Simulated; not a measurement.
# ZrB2: stress in a strained cell

Aim: deform ZrB2 (equal xy, yz and zx engineering shear strains of +3 %) and compute stress, forces and field gradients with LAPW, PAW and all-electron datasets made for the crystal.

Computed with an electronic-structure code (DFT PBE, scalar-relativistic, unless a step's input says otherwise).

## (1) Starting point

The structure is hexagonal, space group P6/mmm (No. 191). The conventional cell has a = 3.165 Å, b = 3.165 Å, c = 3.520 Å, α = 90.00°, β = 90.00°, γ = 120.00°. Zr (site symmetry 6/mmm) is surrounded by 12 B at 2.54 Å. B (site symmetry -6m2) is surrounded by 3 B at 1.83 Å and 6 Zr at 2.54 Å.

As a file:

```xyz
3
Lattice="3.1650 0.0000 0.0000 -1.5825 2.7410 0.0000 0.0000 0.0000 3.5200" Properties=species:S:1:pos:R:3 pbc="T T T"
Zr    0.0000    0.0000    0.0000
B     0.0000    1.8273    1.7600
B     1.5825    0.9137    1.7600
```

Atoms are numbered in the order of the input: Zr1, B2, B3.

## (2) The deformed structure

Space group P6/mmm before, P-1 after.

## (3) All-electron LAPW

Contents of input.yaml:

```yaml
crystal:
  lattice:
    - [3.1649998255, 0.0474749974, 0.0474749974]
    - [-1.541385359, 2.7172327532, 0.0173770551]
    - [0.0528, 0.0528, 3.52]
  atoms:
    - { symbol: Zr, position: [0.0, 0.0, 0.0] }
    - { symbol: B, position: [0.3333333333, 0.6666666667, 0.5] }
    - { symbol: B, position: [0.6666666667, 0.3333333333, 0.5] }
kpoints:
  mp_grid: { grid: [12, 12, 9] }
  band_path:
    path:
      - [0.0, 0.0, 0.0]
      - [0.0, -0.5, 0.0]
      - [0.0, 0.0, 0.5]
      - [0.0, 0.0, 0.0]
      - [-0.5, 0.0, 0.0]
      - [-0.5, 0.5, -0.5]
      - [0.0, 0.0, 0.0]
      - [-0.5, 0.0, -0.5]
      - [-0.5, 0.5, 0.0]
    npoints: 5
scf:
  occupations: { method: fermi_dirac, width: 0.05 }
hamiltonian:
  xc: pbe
  pseudopotentials: { kind: all_electron, lapw: { basis_error: 0.001 } }
output:
  forces: true
  stress: true
  eigenvalues: true
```

Started as:

```
> dft run input.yaml --threads 1 --pin off --max-ram 6144MiB --backend cpu --events-out ev --progress --plain --runs-dir out
```

Standard output:

```text
LAPW: plane waves up to 8.704 Å⁻¹, error target 1.0e-3 eV per atom; small_component_spin mean_spin; B in spheres of 0.902 Å, 5 of its electrons in bands, Dirac shells []; Zr in spheres of 1.231 Å, 30 of its electrons in bands, Dirac shells []
Engine: dft
Pseudopotentials: kind: all_electron
Pseudopotential: Zr, LAPW, valence charge 30, Koelling and Harmon's equation, gaussian nucleus
Pseudopotential: B, LAPW, valence charge 5, Koelling and Harmon's equation, gaussian nucleus
Functional definition: PBE
  parameter kappa = 0.804
  parameter beta = 0.06672455060314922
  exchange = pbe_x(kappa = kappa, mu = beta*pi^2/3)
  correlation = pbe_c(beta = beta)
Crystal: 3 atoms, lattice volume = 30.516 Å³
Basis set: ecut = 288.62039389701755 eV, 347 PW (Γ), exchange–correlation at level 2
Bands: 24, of which v1, the nominal top of the filled ones, is band 20 counted from 1 (19 counted from 0)
Symmetry: 2 space group operations
Space group: P-1 (ITA 2), of the structure as read, at distance tolerance 3.1e-5 Å
k-points: 650 of 1296
Non-local potential: Zr, projectors of the file, none
Non-local potential: B, projectors of the file, none
Initial density: superposition of atomic densities (chi_scale 0.1, normalization cell, long waves kept (reshape's long-wave potential 0.00 eV rms))
Initial wavefunctions: plane waves of lowest kinetic energy (no species holds an atomic orbital)
Functional: x = pbe(κ = 0.804, μ = 0.2195149727645171), c = pbe(β = 0.06672455060314922)
iter 1 solved again at ethr=7.88e-3 eV; its pass at ethr=1.00e-1 eV (dr2=3.15e0 eV) is discarded
SCF iter   1: F=—  HF=-99283.605986 eV  |F-HF|=—  |Δ(HF+E_count)|=         —  Δρ=7.23e-2  dr2=3.16e0  ethr=7.88e-3  ⟨swp⟩=2.0  Hψ=102101  notcnv=0
preconditioner: auto → Kerker (q_TF=auto, 2.854 Å⁻¹)  [metal: Δε(μ)=0.017 eV  Ē_g=17.059 eV  σ=0.050 eV  W_gap=0.09  n_scr=10 (ndim 8)  ℏωp=26.9 eV  f_vac=0.000  D(μ)=0.22/eV (n_scr^D=0)]
SCF iter   2: F=—  HF=-99282.718745 eV  |F-HF|=—  |Δ(HF+E_count)|=   8.87e-1  Δρ=3.78e-2  dr2=8.63e-1  ethr=7.88e-3  ⟨swp⟩=2.1  Hψ=42251  notcnv=0
SCF iter   3: F=—  HF=-99282.504350 eV  |F-HF|=—  |Δ(HF+E_count)|=   2.14e-1  Δρ=1.41e-2  dr2=1.20e-1  ethr=2.16e-3  ⟨swp⟩=2.4  Hψ=45699  notcnv=0
iter 4 solved again at ethr=1.98e-6 eV; its pass at ethr=2.99e-4 eV (dr2=7.94e-4 eV) is discarded
SCF iter   4: F=—  HF=-99282.486692 eV  |F-HF|=—  |Δ(HF+E_count)|=         —  Δρ=2.02e-3  dr2=8.01e-4  ethr=1.98e-6  ⟨swp⟩=2.6  Hψ=80753  notcnv=0
the basis was enlarged: its passes take 60.3 KiB over the memory plan, 1 of 1 planned eigensolver slots
SCF iter   5: F=—  HF=-99282.484280 eV  |F-HF|=—  |Δ(HF+E_count)|=   2.41e-3  Δρ=1.12e-3  dr2=4.08e-4  ethr=1.98e-6  ⟨swp⟩=2.5  Hψ=44773  notcnv=0
SCF iter   6: F=—  HF=-99282.484267 eV  |F-HF|=—  |Δ(HF+E_count)|=   1.30e-5  Δρ=3.11e-4  dr2=2.77e-5  ethr=1.02e-6  ⟨swp⟩=2.0  Hψ=44307  notcnv=0
SCF iter   7: F=—  HF=-99282.484268 eV  |F-HF|=—  |Δ(HF+E_count)|=   1.47e-6  Δρ=4.84e-5  dr2=6.26e-7  ethr=6.93e-8  ⟨swp⟩=2.0  Hψ=44307  notcnv=0
SCF iter   8: F=-99282.484268 eV  HF=-99282.484268 eV  |F-HF|=5.33e-9  |Δ(HF+E_count)|=   7.36e-8  Δρ=1.26e-5  dr2=4.00e-8  ethr=1.56e-9  ⟨swp⟩=3.0  Hψ=45489  notcnv=0
SCF 1 converged in 8 iterations: F = -99282.484268 eV  dr2 = 4.00e-8
NSCF: frozen V_eff on 41 k-points
SCF converged after 8 iterations
Free energy (F): -99282.484268 eV
Harris-Foulkes:  -99282.484268 eV  (|F-HF|=5.33e-9)
Internal energy: -99282.482510 eV  (E = F + TS)
E sigma→0 (E₀):  -99282.483389 eV
Entropy (-TS):   -0.001759 eV (-0.586 meV/atom)
Fermi energy:    17.454129 eV
--- Per-component energies (eV) ---
  E_band       = -4654.123658
  E_kinetic    = 102499.844793
  E_xc         = -3335.824819
  E_electrostatic = -198446.502484  (all electrons and nuclei)
  E_smearing   = -0.001759  (= −TS)
  E_closure    = 0.000000  (closes the sum)
  E_atoms      = -99258.785664  (free atoms, spherical and without spin; not in F)
  Σ components = -99282.484268   (vs F -99282.484268, Δ=0.00e0)
  Basis errors (estimates in eV, not in F): energy 5.2e-4 per atom: plane waves 4.7e-4 (2.7e-4 summed), levels above the bands 3.4e-43, relativity 1.9e-8, radial functions 4.4e-5, core shells 1.2e-11; eigenvalues (radial functions only) 4.9e-6; not estimated: angular momenta, meshes, grids; target (lapw.basis_error) 1.0e-3; muffin-tin radii B 0.902 Å, Zr 1.231 Å
--- Forces (eV/Å), atoms counted from 1 ---
  atom   1  Zr     0.00000000     0.00000000     0.00000000
  atom   2  B      0.05697479     0.01038075    -0.01533092
  atom   3  B     -0.05697479    -0.01038075     0.01533092
  max |Σ_I F_I| component: 0.00e0 eV/Å
--- Stress (GPa, compression-positive) ---
        2.619081      -7.620127      -7.485284
       -7.620127       2.585898      -7.461279
       -7.485284      -7.461279       4.380818
  P = ⅓ Tr σ = 3.1953 GPa (31.953 kbar)
--- Band table (eV; the first three rows and the last of 650) ---
  k-point 0: bands = ["-380.9271", "-293.8238", "-293.8008", "-293.8005", "-155.9358", "-155.9261", "-150.9773", "-150.9715", "-150.9713", "-150.9545", "-150.9538", "-31.1829", "-9.3781", "-8.8469", "-8.7869", "4.6530", "14.5832", "14.8028", "14.9363", "15.0969", "20.5999", "20.7784", "21.6254", "21.8868"]
  k-point 1: bands = ["-380.9271", "-293.8238", "-293.8008", "-293.8005", "-155.9358", "-155.9261", "-150.9773", "-150.9715", "-150.9713", "-150.9545", "-150.9538", "-31.1805", "-9.4242", "-8.8438", "-8.7838", "4.8382", "13.7572", "14.7163", "15.0107", "16.1126", "19.8274", "20.0214", "21.1296", "21.4532"]
  k-point 2: bands = ["-380.9271", "-293.8238", "-293.8008", "-293.8005", "-155.9358", "-155.9261", "-150.9773", "-150.9715", "-150.9713", "-150.9545", "-150.9538", "-31.1745", "-9.5384", "-8.8360", "-8.7760", "5.3482", "12.5279", "15.0664", "15.3484", "17.2283", "18.8032", "18.9929", "20.1754", "20.5370"]
  k-point 649: bands = ["-380.9271", "-293.8238", "-293.8008", "-293.8005", "-155.9320", "-155.9299", "-150.9773", "-150.9715", "-150.9713", "-150.9545", "-150.9538", "-31.0365", "-9.7191", "-9.4827", "-9.0450", "7.5858", "10.2932", "12.5656", "13.3369", "15.5328", "20.4711", "22.0457", "22.7922", "23.6725"]
```

It took 80 s on 1 thread of Intel Xeon Platinum 8488C (Sapphire Rapids), shared host; peak memory 1.4 GiB.

Read from it: pressure 3.20 GPa; no gap; largest force 0.060 eV/Å.

## (4) Frozen-core PAW

Contents of input.yaml:

```yaml
crystal:
  lattice:
    - [3.1649998255, 0.0474749974, 0.0474749974]
    - [-1.541385359, 2.7172327532, 0.0173770551]
    - [0.0528, 0.0528, 3.52]
  atoms:
    - { symbol: Zr, position: [0.0, 0.0, 0.0] }
    - { symbol: B, position: [0.3333333333, 0.6666666667, 0.5] }
    - { symbol: B, position: [0.6666666667, 0.3333333333, 0.5] }
kpoints:
  mp_grid: { grid: [12, 12, 9] }
scf:
  occupations: { method: fermi_dirac, width: 0.05 }
hamiltonian:
  xc: pbe
  pseudopotentials: { kind: paw }
output:
  forces: true
  stress: true
  eigenvalues: true
  efg: { contact_densities: true }
```

Started as:

```
> dft run input.yaml --threads 1 --pin off --max-ram 6144MiB --backend cpu --events-out ev --progress --plain --runs-dir out
```

Standard output:

```text
Zr: output.efg is read without spin–orbit coupling, which moves field gradients at and beside such atoms by some per cent and up to a factor of two; PAW files take it under magnetization.noncollinear and magnetization.spin_orbit
[... 1 set-up line as earlier in the session ...]
Pseudopotentials: kind: paw
Pseudopotential: Zr, paw, valence charge 12, recommended cutoff 420 eV (normal)
Pseudopotential: B, paw, valence charge 3, recommended cutoff 420 eV (normal)
[... 5 set-up lines as earlier in the session ...]
Crystal: 3 atoms, lattice volume = 30.516 Å³
Basis set: ecut = 420 eV, 583 PW (Γ), exchange–correlation on 48×48×48 points (8 copies of the dense FFT grid, shifted against one another)
Bands: 13, of which v1, the nominal top of the filled ones, is band 9 counted from 1 (8 counted from 0)
[... 2 set-up lines as earlier in the session ...]
k-points: 650 of 1296
Non-local potential: Zr, projectors of the file, l = 0: 3, l = 1: 2, l = 2: 2, l = 3: 2
Non-local potential: B, projectors of the file, l = 0: 2, l = 1: 2, l = 2: 1
PAW form: soft (Blöchl's): semilocal exchange-correlation on the pseudo side does not see the compensation charge
PAW one-centre angular grid: Zr, 590 points (default); XC on 64 Gauss nodes
PAW one-centre angular grid: B, 110 points (default); XC on 64 Gauss nodes
Initial density: superposition of atomic densities (neutral atoms: chi_scale 0, normalization atom), corrected by the library's trained network
Initial wavefunctions: pseudopotential atomic-orbital guess
[... 1 set-up line as earlier in the session ...]
SCF iter   1: F=—  HF=-4498.657631 eV  |F-HF|=—  |Δ(HF+E_count)|=         —  Δρ=1.49e-3  dr2=4.67e-4  ethr=1.77e-3  ⟨swp⟩=5.0  Hψ=41326  notcnv=0
preconditioner: auto → none  [metal: Δε(μ)=0.010 eV  Ē_g=8.876 eV  σ=0.050 eV  W_gap=0.05  n_scr=8 (ndim 8)  ℏωp=21.3 eV  f_vac=0.000  D(μ)=0.21/eV (n_scr^D=0)  sad-step TF]
SCF iter   2: F=—  HF=-4498.657613 eV  |F-HF|=—  |Δ(HF+E_count)|=   1.84e-5  Δρ=8.82e-4  dr2=2.35e-4  ethr=2.60e-6  ⟨swp⟩=2.1  Hψ=18567  notcnv=0
SCF iter   3: F=—  HF=-4498.657618 eV  |F-HF|=—  |Δ(HF+E_count)|=   4.97e-6  Δρ=3.35e-4  dr2=3.01e-5  ethr=1.31e-6  ⟨swp⟩=2.0  Hψ=11709  notcnv=0
SCF iter   4: F=—  HF=-4498.657617 eV  |F-HF|=—  |Δ(HF+E_count)|=   4.45e-7  Δρ=1.08e-4  dr2=2.16e-6  ethr=1.67e-7  ⟨swp⟩=3.0  Hψ=14346  notcnv=0
SCF iter   5: F=—  HF=-4498.657617 eV  |F-HF|=—  |Δ(HF+E_count)|=   5.24e-7  Δρ=5.37e-5  dr2=6.35e-7  ethr=1.20e-8  ⟨swp⟩=2.0  Hψ=14314  notcnv=0
SCF iter   6: F=-4498.657616 eV  HF=-4498.657616 eV  |F-HF|=4.91e-8  |Δ(HF+E_count)|=   2.38e-7  Δρ=1.71e-5  dr2=6.26e-8  ethr=5.56e-10  ⟨swp⟩=2.8  Hψ=31857  notcnv=0
SCF 1 converged in 6 iterations: F = -4498.657616 eV  dr2 = 6.26e-8
SCF converged after 6 iterations
Free energy (F): -4498.657616 eV
Harris-Foulkes:  -4498.657616 eV  (|F-HF|=4.91e-8)
Internal energy: -4498.655858 eV  (E = F + TS)
E sigma→0 (E₀):  -4498.656737 eV
Entropy (-TS):   -0.001758 eV (-0.586 meV/atom)
Fermi energy:    15.958688 eV
--- Per-component energies (eV) ---
  E_band       = -22.942949
  E_kinetic    = 436.038495
  E_local      = -553.273832  (includes V_loc(G=0)·N_el)
  E_nonlocal   = 100.643650
  E_hartree    = 175.339819
  E_xc         = -229.210451
  E_vxc        = -271.687456  (∫ρ·V_xc dr)
  E_paw        = -3110.943914  (= ΣΔE_a)
  E_vpaw       = -85.337693  (= ΣTr[D̂ρ^β])
  E_aug_tail   = 0.000018  (compensation charges beyond the density's cutoff)
  E_ewald      = -1317.249643
  E_smearing   = -0.001758  (= −TS)
  E_closure    = 0.000000  (closes the sum)
  Σ components = -4498.657616   (vs F -4498.657616, Δ=0.00e0)
--- Forces (eV/Å), atoms counted from 1 ---
  atom   1  Zr     0.00000000     0.00000000     0.00000000
  atom   2  B      0.05629615     0.01035030    -0.01529257
  atom   3  B     -0.05629615    -0.01035030     0.01529257
  max |Σ_I F_I| component: 0.00e0 eV/Å
--- Stress (GPa, compression-positive) ---
        2.607045      -7.618829      -7.478253
       -7.618829       2.574430      -7.454103
       -7.478253      -7.454104       4.304046
  P = ⅓ Tr σ = 3.1618 GPa (31.618 kbar)
--- PAW observables at the nuclei: V_zz in 10²¹ V/m², potentials from the cell's mean, atoms counted from 1 ---
  atom   1  Zr V_zz =    +6.826934   η = 0.0631   by run symmetry: allowed
            electrostatic potential = -5930.385619 V   contact ρ = 490515.602776 e/Å³
  atom   2  B  V_zz =    +0.230182   η = 0.3898   by run symmetry: allowed
            electrostatic potential = -332.907602 V   contact ρ = 486.125731 e/Å³
  atom   3  B  V_zz =    +0.230182   η = 0.3898   by run symmetry: allowed
            electrostatic potential = -332.907602 V   contact ρ = 486.125731 e/Å³
--- Band table (eV; the first three rows and the last of 650) ---
  k-point 0: bands = ["-32.6779", "-10.8731", "-10.3408", "-10.2807", "3.1569", "13.0890", "13.3074", "13.4420", "13.6030", "19.1024", "19.2808", "20.1294", "20.3910"]
  k-point 1: bands = ["-32.6755", "-10.9192", "-10.3378", "-10.2776", "3.3422", "12.2625", "13.2223", "13.5170", "14.6172", "18.3310", "18.5249", "19.6342", "19.9579"]
  k-point 2: bands = ["-32.6695", "-11.0335", "-10.3300", "-10.2698", "3.8524", "11.0335", "13.5725", "13.8548", "15.7323", "17.3075", "17.4971", "18.6803", "19.0420"]
  k-point 649: bands = ["-32.5314", "-11.2130", "-10.9777", "-10.5390", "6.0891", "8.7991", "11.0711", "11.8413", "14.0389", "18.9749", "20.5489", "21.2957", "22.1752"]
```

It took 10 s on 1 thread of Intel Xeon Platinum 8488C (Sapphire Rapids), shared host; peak memory 0.6 GiB.

This run gives: pressure 3.16 GPa; no gap; largest force 0.059 eV/Å; Vzz Zr1 6.83 (η = 0.06), B2 0.23 (η = 0.39) (10²¹ V/m²).

(Continued in part 2 of 2.)
